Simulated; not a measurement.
# Mg3Be: a trial structure relaxed, part 2 of 2

Aim: relax a trial structure of Mg3Be and see where it ends.

DFT PBE, scalar-relativistic, plane waves, PAW. The steps go on from the part before.

## 4. Changing settings: eigensolver.kind davidson

input.yaml

```yaml
crystal:
  lattice:
    - [0.0, 3.38615094, 3.38615094]
    - [3.38615094, 0.0, 3.38615094]
    - [3.38615094, 3.38615094, 0.0]
  atoms:
    - { symbol: Mg, position: [0.25, 0.25, 0.25] }
    - { symbol: Mg, position: [0.75, 0.75, 0.75] }
    - { symbol: Mg, position: [0.5, 0.5, 0.5] }
    - { symbol: Be, position: [0.0, 0.0, 0.0] }
basis:
  ecutwfc: 420
kpoints:
  mp_grid: { grid: [12, 12, 12] }
hamiltonian:
  xc: pbe
scf:
  occupations: { method: gaussian, width: 0.1 }
  eigensolver: { kind: davidson }
output:
  forces: true
  eigenvalues: true
  stress: true
relax:
  adjacent_minimum: "off"
  f_tol: 0.01
  max_steps: 80
  cell: { stress_tol: 0.05 }
```

Run with:

```bash
$ dft run input.yaml --threads 1 --pin off --max-ram 2048MiB --backend cpu --events-out ev --progress --plain --runs-dir out
```

Log:

```text
Warning: RAYON_NUM_THREADS=1 ignored (pool sized by the plan → 1); use --threads N
Engine: dft, aarch64-unknown-linux-gnu
Pseudopotentials: kind: paw
Pseudopotential: Mg, paw, valence charge 10, recommended cutoff 420 eV (normal), Mg.paw
Pseudopotential: Be, paw, valence charge 2, recommended cutoff 420 eV (normal), Be.paw
Functional definition: PBE
  parameter kappa = 0.804
  parameter beta = 0.06672455060314922
  exchange = pbe_x(kappa = kappa, mu = beta*pi^2/3)
  correlation = pbe_c(beta = beta)
Crystal: 4 atoms, lattice volume = 77.651 Å³
Basis set: ecut = 420 eV, 1471 PW (Γ), exchange–correlation on 72×72×72 points (8 copies of the dense FFT grid, shifted against one another)
Bands: 20, of which v1, the nominal top of the filled ones, is band 16 counted from 1 (15 counted from 0)
Symmetry: 48 space group operations
Space group: Fm-3m (ITA 225), of the structure as read, at distance tolerance 4.3e-5 Å
k-points: 72 of 1728
Non-local potential: Mg, projectors of the file, l = 0: 3, l = 1: 2, l = 2: 1
Non-local potential: Be, projectors of the file, l = 0: 2, l = 1: 2, l = 2: 1
PAW form: soft (Blöchl's): semilocal exchange-correlation on the pseudo side does not see the compensation charge
PAW one-centre angular grid: Mg, 110 points (default); XC on 64 Gauss nodes
PAW one-centre angular grid: Be, 110 points (default); XC on 64 Gauss nodes
Initial density: superposition of atomic densities (neutral atoms: chi_scale 0, normalization atom), corrected by the library's trained network
Initial wavefunctions: pseudopotential atomic-orbital guess
Functional: x = pbe(κ = 0.804, μ = 0.2195149727645171), c = pbe(β = 0.06672455060314922)
SCF iter   1: F=—  HF=-5862.966108 eV  |F-HF|=—  |Δ(HF+E_count)|=         —  Δρ=2.14e-3  dr2=1.07e-2  ethr=1.77e-3  ⟨swp⟩=12.0  Hψ=7203  notcnv=0
preconditioner: auto → Kerker (q_TF=auto, 2.354 Å⁻¹)  [metal: Δε(μ)=0.042 eV  Ē_g=5.393 eV  σ=0.100 eV  W_gap=0.23  n_scr=14 (ndim 8)  ℏωp=11.9 eV  f_vac=0.000  D(μ)=1.51/eV (n_scr^D=14)]
SCF iter   2: F=—  HF=-5862.964765 eV  |F-HF|=—  |Δ(HF+E_count)|=   1.34e-3  Δρ=1.28e-3  dr2=3.90e-3  ethr=3.34e-5  ⟨swp⟩=3.9  Hψ=2986  notcnv=0  defer=14
iter 3 solved again at ethr=5.37e-8 eV; its pass at ethr=1.22e-5 eV (dr2=1.72e-5 eV) is discarded
SCF iter   3: F=—  HF=-5862.963792 eV  |F-HF|=—  |Δ(HF+E_count)|=   9.73e-4  Δρ=1.48e-4  dr2=1.60e-5  ethr=5.37e-8  ⟨swp⟩=4.6  Hψ=6614  notcnv=0  defer=2
SCF iter   4: F=—  HF=-5862.963761 eV  |F-HF|=—  |Δ(HF+E_count)|=   3.13e-5  Δρ=6.12e-5  dr2=3.33e-6  ethr=4.99e-8  ⟨swp⟩=3.0  Hψ=3080  notcnv=0  defer=1
SCF iter   5: F=—  HF=-5862.963760 eV  |F-HF|=—  |Δ(HF+E_count)|=   9.34e-7  Δρ=1.58e-5  dr2=2.13e-7  ethr=1.04e-8  ⟨swp⟩=3.0  Hψ=2837  notcnv=0  defer=1
SCF iter   6: F=-5862.963760 eV  HF=-5862.963760 eV  |F-HF|=1.31e-8  |Δ(HF+E_count)|=   2.57e-8  Δρ=3.50e-6  dr2=1.67e-8  ethr=6.67e-10  ⟨swp⟩=3.3  Hψ=3206  notcnv=0  defer=1
SCF 1 converged in 6 iterations: F = -5862.963760 eV  dr2 = 1.67e-8
  Residual-converged pass: ⟨swp⟩=3.2  Hψ=3589  notcnv=0  max |occ|·‖R‖ = 6.7e-6 eV (tolerance 6.7e-6 eV)  dr2=1.67e-8  dr2_onsite=2.19e-9  max |Δocc| = 8.1e-9
relax step   1: F+E_penalty+E_count = -5862.96375970 eV  Δ(F+E_penalty+E_count) = +0.000e0 eV  max|allowed force component| = 1.084e-18 eV/Å  Δτ_max = 0.0000 Å  P = -1.949 GPa  Ω = 77.651 Å³  (6 SCF iters, dr2 threshold 1.00e-7 eV, accepted)
Crystal: 4 atoms, lattice volume = 73.125 Å³
Basis set: ecut = 420 eV, 1459 PW (Γ), exchange–correlation on 72×72×72 points (8 copies of the dense FFT grid, shifted against one another)
Initial density: handed on by an earlier stage of this run
Initial wavefunctions: those handed on with the density
iter 1 solved again at ethr=2.51e-5 eV; its pass at ethr=1.00e-1 eV (dr2=8.02e-3 eV) is discarded
SCF iter   1: F=—  HF=-5862.988436 eV  |F-HF|=—  |Δ(HF+E_count)|=         —  Δρ=2.03e-3  dr2=9.06e-3  ethr=2.51e-5  ⟨swp⟩=5.0  Hψ=8325  notcnv=0
preconditioner: auto → Kerker (q_TF=auto, 2.377 Å⁻¹)  [metal: Δε(μ)=0.005 eV  Ē_g=5.609 eV  σ=0.100 eV  W_gap=0.03  n_scr=14 (ndim 8)  ℏωp=12.3 eV  f_vac=0.000  D(μ)=1.59/eV (n_scr^D=14)]
SCF iter   2: F=—  HF=-5862.986246 eV  |F-HF|=—  |Δ(HF+E_count)|=   2.19e-3  Δρ=1.25e-3  dr2=3.48e-3  ethr=2.51e-5  ⟨swp⟩=2.1  Hψ=2615  notcnv=0
iter 3 solved again at ethr=5.75e-8 eV; its pass at ethr=1.09e-5 eV (dr2=1.84e-5 eV) is discarded
SCF iter   3: F=—  HF=-5862.985064 eV  |F-HF|=—  |Δ(HF+E_count)|=   1.18e-3  Δρ=1.62e-4  dr2=1.83e-5  ethr=5.75e-8  ⟨swp⟩=4.4  Hψ=6039  notcnv=0
SCF iter   4: F=—  HF=-5862.985046 eV  |F-HF|=—  |Δ(HF+E_count)|=   1.85e-5  Δρ=4.59e-5  dr2=2.11e-6  ethr=5.73e-8  ⟨swp⟩=3.0  Hψ=2880  notcnv=0
SCF iter   5: F=-5862.985045 eV  HF=-5862.985045 eV  |F-HF|=2.78e-8  |Δ(HF+E_count)|=   5.07e-7  Δρ=8.91e-6  dr2=4.69e-8  ethr=6.61e-9  ⟨swp⟩=3.0  Hψ=3036  notcnv=0
the search or the solves at the SCF's close seem to have found levels that the self-consistency loop had missed (the run counts 1). By its estimate they hold under 1e-12 electrons; where the run keeps them, the occupations were computed again with them
SCF 2 converged in 5 iterations: F = -5862.985045 eV  dr2 = 4.69e-8
  Residual-converged pass: ⟨swp⟩=3.7  Hψ=3732  notcnv=0  max |occ|·‖R‖ = 1.3e-5 eV (tolerance 1.3e-5 eV)  dr2=4.74e-8  dr2_onsite=1.85e-8  max |Δocc| = 9.6e-9
relax step   2: F+E_penalty+E_count = -5862.98504537 eV  Δ(F+E_penalty+E_count) = -2.129e-2 eV  max|allowed force component| = 5.276e-18 eV/Å  Δτ_max = 0.0000 Å  P = +0.580 GPa  Ω = 73.125 Å³  energy of the carried Pulay correction = +2.061e-4 eV  (5 SCF iters, dr2 threshold 4.00e-7 eV, accepted)
Crystal: 4 atoms, lattice volume = 74.116 Å³
iter 1 solved again at ethr=1.44e-6 eV; its pass at ethr=1.00e-1 eV (dr2=4.61e-4 eV) is discarded
SCF iter   1: F=—  HF=-5862.986857 eV  |F-HF|=—  |Δ(HF+E_count)|=         —  Δρ=4.83e-4  dr2=5.25e-4  ethr=1.44e-6  ⟨swp⟩=5.0  Hψ=8285  notcnv=0
preconditioner: auto → Kerker (q_TF=auto, 2.372 Å⁻¹)  [metal: Δε(μ)=0.010 eV  Ē_g=5.556 eV  σ=0.100 eV  W_gap=0.06  n_scr=14 (ndim 8)  ℏωp=12.2 eV  f_vac=0.000  D(μ)=1.55/eV (n_scr^D=14)]
SCF iter   2: F=—  HF=-5862.986732 eV  |F-HF|=—  |Δ(HF+E_count)|=   1.24e-4  Δρ=2.98e-4  dr2=2.04e-4  ethr=1.44e-6  ⟨swp⟩=2.1  Hψ=2616  notcnv=0
iter 3 solved again at ethr=3.65e-9 eV; its pass at ethr=6.37e-7 eV (dr2=1.17e-6 eV) is discarded
SCF iter   3: F=—  HF=-5862.986652 eV  |F-HF|=—  |Δ(HF+E_count)|=   8.04e-5  Δρ=3.93e-5  dr2=1.17e-6  ethr=3.65e-9  ⟨swp⟩=4.4  Hψ=6037  notcnv=0
SCF iter   4: F=-5862.986651 eV  HF=-5862.986651 eV  |F-HF|=8.70e-8  |Δ(HF+E_count)|=   5.27e-7  Δρ=1.12e-5  dr2=1.53e-7  ethr=3.64e-9  ⟨swp⟩=3.0  Hψ=2907  notcnv=0
SCF 3 converged in 4 iterations: F = -5862.986651 eV  dr2 = 1.53e-7
  Residual-converged pass: ⟨swp⟩=3.2  Hψ=3487  notcnv=0  max |occ|·‖R‖ = 1.3e-5 eV (tolerance 1.3e-5 eV)  dr2=1.55e-7  dr2_onsite=8.93e-9  max |Δocc| = 3.7e-9
relax step   3: F+E_penalty+E_count = -5862.98665134 eV  Δ(F+E_penalty+E_count) = -1.606e-3 eV  max|allowed force component| = 6.650e-18 eV/Å  Δτ_max = 0.0000 Å  P = -0.038 GPa  Ω = 74.116 Å³  energy of the carried Pulay correction = +1.599e-4 eV  (4 SCF iters, dr2 threshold 4.00e-7 eV, accepted)
Basis set: ecut = 420 eV, 1459 PW (Γ), exchange–correlation on 64×64×64 points (8 copies of the dense FFT grid, shifted against one another)
Initial wavefunctions: pseudopotential atomic-orbital guess (no wavefunctions were taken with the density)
iter 1 solved again at ethr=1.48e-7 eV; its pass at ethr=1.00e-1 eV (dr2=4.73e-5 eV) is discarded
SCF iter   1: F=—  HF=-5862.986498 eV  |F-HF|=—  |Δ(HF+E_count)|=         —  Δρ=1.82e-5  dr2=1.90e-7  ethr=1.48e-7  ⟨swp⟩=13.7  Hψ=13747  notcnv=2
preconditioner: auto → Kerker (q_TF=auto, 2.372 Å⁻¹)  [metal: Δε(μ)=0.010 eV  Ē_g=5.556 eV  σ=0.100 eV  W_gap=0.05  n_scr=14 (ndim 8)  ℏωp=12.2 eV  f_vac=0.000  D(μ)=1.56/eV (n_scr^D=14)]
SCF iter   2: F=—  HF=-5862.986499 eV  |F-HF|=—  |Δ(HF+E_count)|=   6.33e-7  Δρ=9.92e-6  dr2=6.70e-8  ethr=5.94e-10  ⟨swp⟩=3.3  Hψ=3113  notcnv=0
iter 3 solved again at ethr=1.61e-11 eV; its pass at ethr=2.09e-10 eV (dr2=5.16e-9 eV) is discarded
SCF iter   3: F=—  HF=-5862.986499 eV  |F-HF|=—  |Δ(HF+E_count)|=   3.60e-8  Δρ=2.43e-6  dr2=5.27e-9  ethr=1.61e-11  ⟨swp⟩=4.0  Hψ=6291  notcnv=0
SCF iter   4: F=—  HF=-5862.986499 eV  |F-HF|=—  |Δ(HF+E_count)|=  6.75e-10  Δρ=6.82e-7  dr2=2.00e-10  ethr=1.61e-11  ⟨swp⟩=2.7  Hψ=2714  notcnv=0
SCF iter   5: F=-5862.986499 eV  HF=-5862.986499 eV  |F-HF|=1.46e-11  |Δ(HF+E_count)|=  9.19e-11  Δρ=1.13e-7  dr2=2.15e-11  ethr=1.00e-12  ⟨swp⟩=3.7  Hψ=3544  notcnv=0
SCF 4 converged in 5 iterations: F = -5862.986499 eV  dr2 = 2.15e-11
  Residual-converged pass: ⟨swp⟩=3.2  Hψ=3507  notcnv=0  max |occ|·‖R‖ = 1.2e-7 eV (tolerance 1.3e-7 eV)  dr2=2.22e-11  dr2_onsite=1.44e-12  max |Δocc| = 1.6e-12
relax step   4: F+E_penalty+E_count = -5862.98649871 eV  Δ(F+E_penalty+E_count) = +1.526e-4 eV  max|allowed force component| = 5.782e-18 eV/Å  Δτ_max = 0.0000 Å  P = -0.039 GPa  Ω = 74.116 Å³  stress off target by 3.90e-2 GPa  SCF on the basis re-selected at this cell (its energy is not comparable with the rows above)  (5 SCF iters)
basis re-selected at this cell: Δ(F+E_penalty+E_count) = +1.526e-4 eV, ΔP = -0.001 GPa vs the last step (what re-selecting the basis moved, of the pressure what is left beyond the Pulay correction that the steps carried, after the strain that the cell walked since its last selection, with what the two solves' SCF thresholds leave and, on support functions, any second-order correction that the steps lacked; it is no measure of the basis error at this ecutwfc). The dense FFT grid was sized anew with the basis: this SCF ran on 32×32×32 points, the steps before it on 36×36×36, so part of this shift can come from that change (see relax.cell in the input reference). This SCF's stress stands 3.90e-2 GPa from its target on what of the cell is left free (relax.cell.stress_tol is 5.00e-2 GPa) and its largest allowed force component is 5.78e-18 eV/Å (relax.f_tol is 1.00e-2 eV/Å): within both
SCF converged after 5 iterations
Free energy (F): -5862.986499 eV
Harris-Foulkes:  -5862.986499 eV  (|F-HF|=1.46e-11)
Internal energy: -5862.978721 eV  (E = F + TS)
E sigma→0 (E₀):  -5862.982610 eV
Entropy (-TS):   -0.007778 eV (-1.944 meV/atom)
Fermi energy:    6.267151 eV
--- Per-component energies (eV) ---
  E_band       = -1050.564156
  E_kinetic    = 242.277184
  E_local      = -4936.252539  (includes V_loc(G=0)·N_el)
  E_nonlocal   = 291.199019
  E_hartree    = 1783.127793
  E_xc         = -104.208077
  E_vxc        = -129.760726  (∫ρ·V_xc dr)
  E_paw        = -936.105523  (= ΣΔE_a)
  E_vpaw       = -84.282752  (= ΣTr[D̂ρ^β])
  E_aug_tail   = -0.000010  (compensation charges beyond the density's cutoff)
  E_ewald      = -2203.016568
  E_smearing   = -0.007778  (= −TS)
  E_closure    = 0.000000  (closes the sum)
  Σ components = -5862.986499   (vs F -5862.986499, Δ=0.00e0)
--- Forces (eV/Å), atoms counted from 1 ---
  atom   1  Mg     0.00000000     0.00000000     0.00000000
  atom   2  Mg    -0.00000000    -0.00000000    -0.00000000
  atom   3  Mg     0.00000000    -0.00000000     0.00000000
  atom   4  Be    -0.00000000     0.00000000     0.00000000
  max |Σ_I F_I| component: 3.47e-18 eV/Å
--- Stress (GPa, compression-positive) ---
       -0.038999      -0.000000      -0.000000
       -0.000000      -0.038999      -0.000000
       -0.000000      -0.000000      -0.038999
  P = ⅓ Tr σ = -0.0390 GPa (-0.390 kbar)
--- Band table (eV; the first three rows and the last of 72) ---
  k-point 0: bands = ["-69.8687", "-69.7077", "-69.7064", "-36.6253", "-36.6253", "-36.6253", "-36.4645", "-36.4645", "-36.4645", "-36.4539", "-36.4539", "-36.4539", "-1.4496", "6.8943", "6.8943", "6.8943", "8.0439", "8.0439", "8.0439", "9.1137"]
  k-point 1: bands = ["-69.8687", "-69.7077", "-69.7064", "-36.6254", "-36.6254", "-36.6253", "-36.4643", "-36.4643", "-36.4642", "-36.4543", "-36.4541", "-36.4541", "-1.3813", "6.1599", "6.7587", "6.7587", "8.2702", "8.2868", "8.2868", "9.4483"]
  k-point 2: bands = ["-69.8687", "-69.7076", "-69.7065", "-36.6255", "-36.6255", "-36.6253", "-36.4638", "-36.4638", "-36.4632", "-36.4554", "-36.4545", "-36.4545", "-1.1768", "5.0031", "6.5323", "6.5323", "8.2365", "8.6365", "8.6365", "9.1835"]
  k-point 71: bands = ["-69.8685", "-69.7071", "-69.7071", "-36.6274", "-36.6254", "-36.6254", "-36.4661", "-36.4619", "-36.4584", "-36.4584", "-36.4548", "-36.4548", "2.3434", "2.5950", "2.5950", "2.6209", "8.1771", "8.7108", "9.1784", "9.1784"]
--- Relaxed structure (3 steps of the walk, 3 accepted, 1 SCFs on fresh bases) ---
  F+E_penalty+E_count = -5862.98649871 eV   max|allowed force component| = 5.782e-18 eV/Å   (the final SCF, on the basis selected at the relaxed cell)
  cell:  # Å, volume = 74.1158 Å³
    - [-1.528611609868677e-34, 3.3339589448220623, 3.3339589448220623]
    - [3.3339589448220623, -7.069828695642629e-34, 3.3339589448220623]
    - [3.3339589448220623, 3.3339589448220623, 4.139989776727666e-34]
  atoms:
    - { symbol: Mg, position: [0.25, 0.25, 0.25] }
    - { symbol: Mg, position: [0.7499999999999999, 0.7499999999999999, 0.7499999999999999] }
    - { symbol: Mg, position: [0.5, 0.5, 0.5] }
    - { symbol: Be, position: [1.0672997812001239e-33, -7.361405921363559e-34, -8.123034130329157e-34] }
```

Run time: 31 s. Hardware: 1 thread of Arm Neoverse V1, shared host; peak memory 0.37 GiB.

```csv
run,ending,energy change,pressure (GPa),gap (eV),force (eV/Å),cycles,time
step 3,converged,0,0.0,0.00,0.00,-,24 s
variant,converged,0.0 meV/atom,0.0,0.00,0.00,-,31 s
```

Energy and cycle count are those of the reference, so the change (solver) left the result and the number of cycles as they were.

## 5. What came out

The summary covers parts 1 to 2. Changes of volume or cell count from the first structure of part 1.

| quantity | value |
| --- | --- |
| symmetry at the end (tolerance 0.05 Å) | space group Fm-3m (No. 225) |
| conventional cell | a = 6.668 Å, b = 6.668 Å, c = 6.668 Å, α = 90.00°, β = 90.00°, γ = 90.00° |
| volume | 18.53 Å³/atom |
| energy over the elements | +0.30 eV/atom |
| gap on the mesh | none (metal) |

**Reading.** The space group Fm-3m (No. 225) is kept, and the volume per atom shrinks by 4.6 % from the first guess. The formation energy is positive, so the separate elements lie lower. No finished test with a distortion of lower symmetry is shown, so the end may be a saddle point.
